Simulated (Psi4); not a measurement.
# CH3Br (bromomethane): PBE/cc-pVTZ

Aim: the vertical ionisation energy of CH3Br (bromomethane) at PBE/cc-pVTZ, from 2 runs. 

The calculation is run with Psi4 1.11.

2 further runs of the same task are left out: 2 set aside as unsound or not needed.

**Measured values to compare with.**

From NIST CCCBDB, for the gas: dipole moment 1.81 D.

The runs below are set against these values where they give the same quantity.

## (1) The structure to begin with

CH3Br: 5 atoms, total charge 0, spin state singlet. SMILES: `CBr`. The shape is that of a PBE0-D4/def2-TZVP optimisation.

Bond lengths: C1–Br2 1.933 Å, C1–H3 1.086 Å, C1–H4 1.086 Å, C1–H5 1.086 Å. Angles: Br2–C1–H3 108.0°, Br2–C1–H4 108.0°, Br2–C1–H5 108.0°, H3–C1–H4 110.9°, H3–C1–H5 110.9°, H4–C1–H5 110.9°.

## (2) A single-point energy at PBE/cc-pVTZ

Input file ch3br.dat:

```
memory 1600 MB

molecule {
  0 1
  C     -0.20087789     0.23357015     0.16705179
  Br     1.89180482    -2.20039710    -1.57451981
  H      0.97604354     1.84002633     0.66386079
  H     -0.95676834    -0.66915202     1.84815215
  H     -1.71020214     0.79595264    -1.10454492
  units au
  symmetry c1
}

set {
  puream true
  e_convergence 1e-09
  d_convergence 1e-08
  scf_type pk
  dft_radial_points 99
  dft_spherical_points 590
}

E, wfn = energy('pbe/cc-pVTZ', return_wfn=True)
oeprop(wfn, 'DIPOLE', 'QUADRUPOLE', 'LOWDIN_CHARGES', title='PBE')
```

Launch:

```bash
psi4 -i ch3br.dat -o ch3br.out -n 1
```

ch3br.out:

```text
[...]
  Running in c1 symmetry.
[...]
  Nuclear repulsion =   89.459743218934292
[...]
  Multiplicity = 1
[...]
  Nalpha       = 22
  Nbeta        = 22
[...]
    Number of basis functions: 115
[...]
   @RKS iter   1: -2613.21367656686562   -1.20354e+00   1.16440e-02 DIIS/ADIIS
[...]
   @RKS iter  11: -2613.68009524615263   -3.63798e-12   7.90391e-10 DIIS
[...]
    Orbital Energies [Eh]
    ---------------------
    Doubly Occupied:
       1A   -481.010921     2A    -61.816161     3A    -55.730884
       4A    -55.726631     5A    -55.726631     6A     -9.936754
       7A     -8.407270     8A     -6.284532     9A     -6.271526
      10A     -6.271526    11A     -2.486858    12A     -2.483528
      13A     -2.483528    14A     -2.473926    15A     -2.473926
      16A     -0.740613    17A     -0.609939    18A     -0.399951
      19A     -0.399928    20A     -0.355327    21A     -0.243725
      22A     -0.243722
[...]
  @RKS Final Energy: -2613.68009524615263
   => Energetics <=
    Nuclear Repulsion Energy =             89.4597432189342925
    One-Electron Energy =               -3813.0450024362244221
    Two-Electron Energy =                1207.2804996100912831
    DFT Exchange-Correlation Energy =     -97.3753356389538567
    Empirical Dispersion Energy =           0.0000000000000000
    VV10 Nonlocal Energy =                  0.0000000000000000
    Total Energy =                      -2613.6800952461526322
[...]
 Multipole Moments:
 ------------------------------------------------------------------------------------
     Multipole            Electronic (a.u.)      Nuclear  (a.u.)        Total (a.u.)
 ------------------------------------------------------------------------------------
 L = 1.  Multiply by 2.5417464519 to convert [e a0] to [Debye]
 Dipole X            :          4.2719537           -4.6833051           -0.4113514
 Dipole Y            :         -4.9688231            5.4472597            0.4784365
 Dipole Z            :         -3.5555170            3.8978624            0.3423454
 Magnitude           :                                                    0.7178522
 L = 2.  Multiply by 1.3450342976 to convert [e a0^2] to [Debye ang]
 Quadrupole XX       :        -57.9801345           39.6813180          -18.2988164
 Quadrupole XY       :         38.3999788          -39.5039268           -1.1039480
[...]
```

It took 88 s on 1 thread of Intel Xeon Platinum 8259CL at 2.50GHz (Skylake/Cascade Lake), shared host; peak memory 1.5 GiB.

## (3) The doublet cation, same level

Input file ch3br.in:

```
memory 1.6 GB

molecule {
  1 2
  C
  Br 1 1.932518
  H 1 1.086124 2 107.96889
  H 1 1.086087 3 110.92702 2 118.1162
  H 1 1.085947 4 110.92842 3 -123.76017
  symmetry c1
  no_reorient
  no_com
}

set globals {
  basis cc-pVTZ
  reference uks
  puream true
  e_convergence 1e-09
  d_convergence 1e-08
  scf_type pk
  dft_radial_points 99
  dft_spherical_points 590
  maxiter 100
}

e, wfn = energy('pbe', return_wfn=True)
oeprop(wfn, 'LOWDIN_CHARGES', 'DIPOLE', 'WIBERG_LOWDIN_INDICES', title='PBE')
```

Launch:

```bash
psi4 -i ch3br.in -o ch3br.out -n 1
```

ch3br.out:

```text
[...]
  Running in c1 symmetry.
[...]
  Nuclear repulsion =   89.459743713865947
[...]
  Multiplicity = 2
[...]
  Nalpha       = 22
  Nbeta        = 21
[...]
    Number of basis functions: 115
[...]
   @UKS iter   1: -2612.90358347052734   -8.93446e-01   1.06617e-02 ADIIS/DIIS
[...]
   @UKS iter  30: -2613.29541637867896   -8.18545e-12   6.07889e-09 DIIS
[...]
   @S^2 Observed:                7.522579695E-01
[...]
    Orbital Energies [Eh]
    ---------------------
    Alpha Occupied:
       1A   -481.364398     2A    -62.166590     3A    -56.082704
       4A    -56.079676     5A    -56.075371     6A    -10.193573
       7A     -8.756850     8A     -6.634883     9A     -6.627430
      10A     -6.614440    11A     -2.839133    12A     -2.838416
      13A     -2.828835    14A     -2.823094    15A     -2.821239
      16A     -1.056389    17A     -0.882724    18A     -0.666384
      19A     -0.648508    20A     -0.641687    21A     -0.578047
      22A     -0.539985
    Alpha Virtual:
      23A     -0.305375    24A     -0.169415    25A     -0.131994
[...]
  @UKS Final Energy: -2613.29541637867896
   => Energetics <=
    Nuclear Repulsion Energy =             89.4597437138659473
    One-Electron Energy =               -3798.8214017297768805
    Two-Electron Energy =                1193.1288648943830140
    DFT Exchange-Correlation Energy =     -97.0626232571513299
    Empirical Dispersion Energy =           0.0000000000000000
    VV10 Nonlocal Energy =                  0.0000000000000000
    Total Energy =                      -2613.2954163786789650
[...]
 Multipole Moments:
 ------------------------------------------------------------------------------------
     Multipole            Electronic (a.u.)      Nuclear  (a.u.)        Total (a.u.)
 ------------------------------------------------------------------------------------
 L = 1.  Multiply by 2.5417464519 to convert [e a0] to [Debye]
 Dipole X            :         -0.0307904           -0.0002055           -0.0309959
 Dipole Y            :          0.0176863            0.0001408            0.0178271
 Dipole Z            :          6.9914797           -8.1730850           -1.1816053
 Magnitude           :                                                    1.1821462
[...]
```

Wall time 3 min (1 thread of Intel Xeon Platinum 8259CL at 2.50GHz (Skylake/Cascade Lake), shared host); peak memory 1.5 GiB.

## (4) Outcome

Level: PBE/cc-pVTZ.

| quantity | value |
| --- | --- |
| singlet CH3Br: total energy | -2613.68010 Eh |
| singlet CH3Br: dipole moment | 1.82 D |
| singlet CH3Br: HOMO energy | -6.63 eV |
| singlet CH3Br: LUMO energy | -0.99 eV |
| singlet CH3Br: HOMO–LUMO gap | 5.64 eV |
| doublet cation: total energy | -2613.29542 Eh |
| doublet cation: HOMO energy (highest over α and β) | -14.39 eV |
| doublet cation: LUMO energy (lowest over α and β) | -14.26 eV |
| doublet cation: ⟨S²⟩ | 0.752 |
| vertical ionisation energy (to the doublet cation) | 10.468 eV |

What this shows: The vertical ionisation energy comes to 10.47 eV (241 kcal/mol). −ε(HOMO) before ionisation, 6.63 eV, is 3.84 eV below this ionisation energy. At PBE/cc-pVTZ: The measured dipole moment is 1.81 D (NIST CCCBDB); the computed value is 0.01 D (0.8 %) too high.
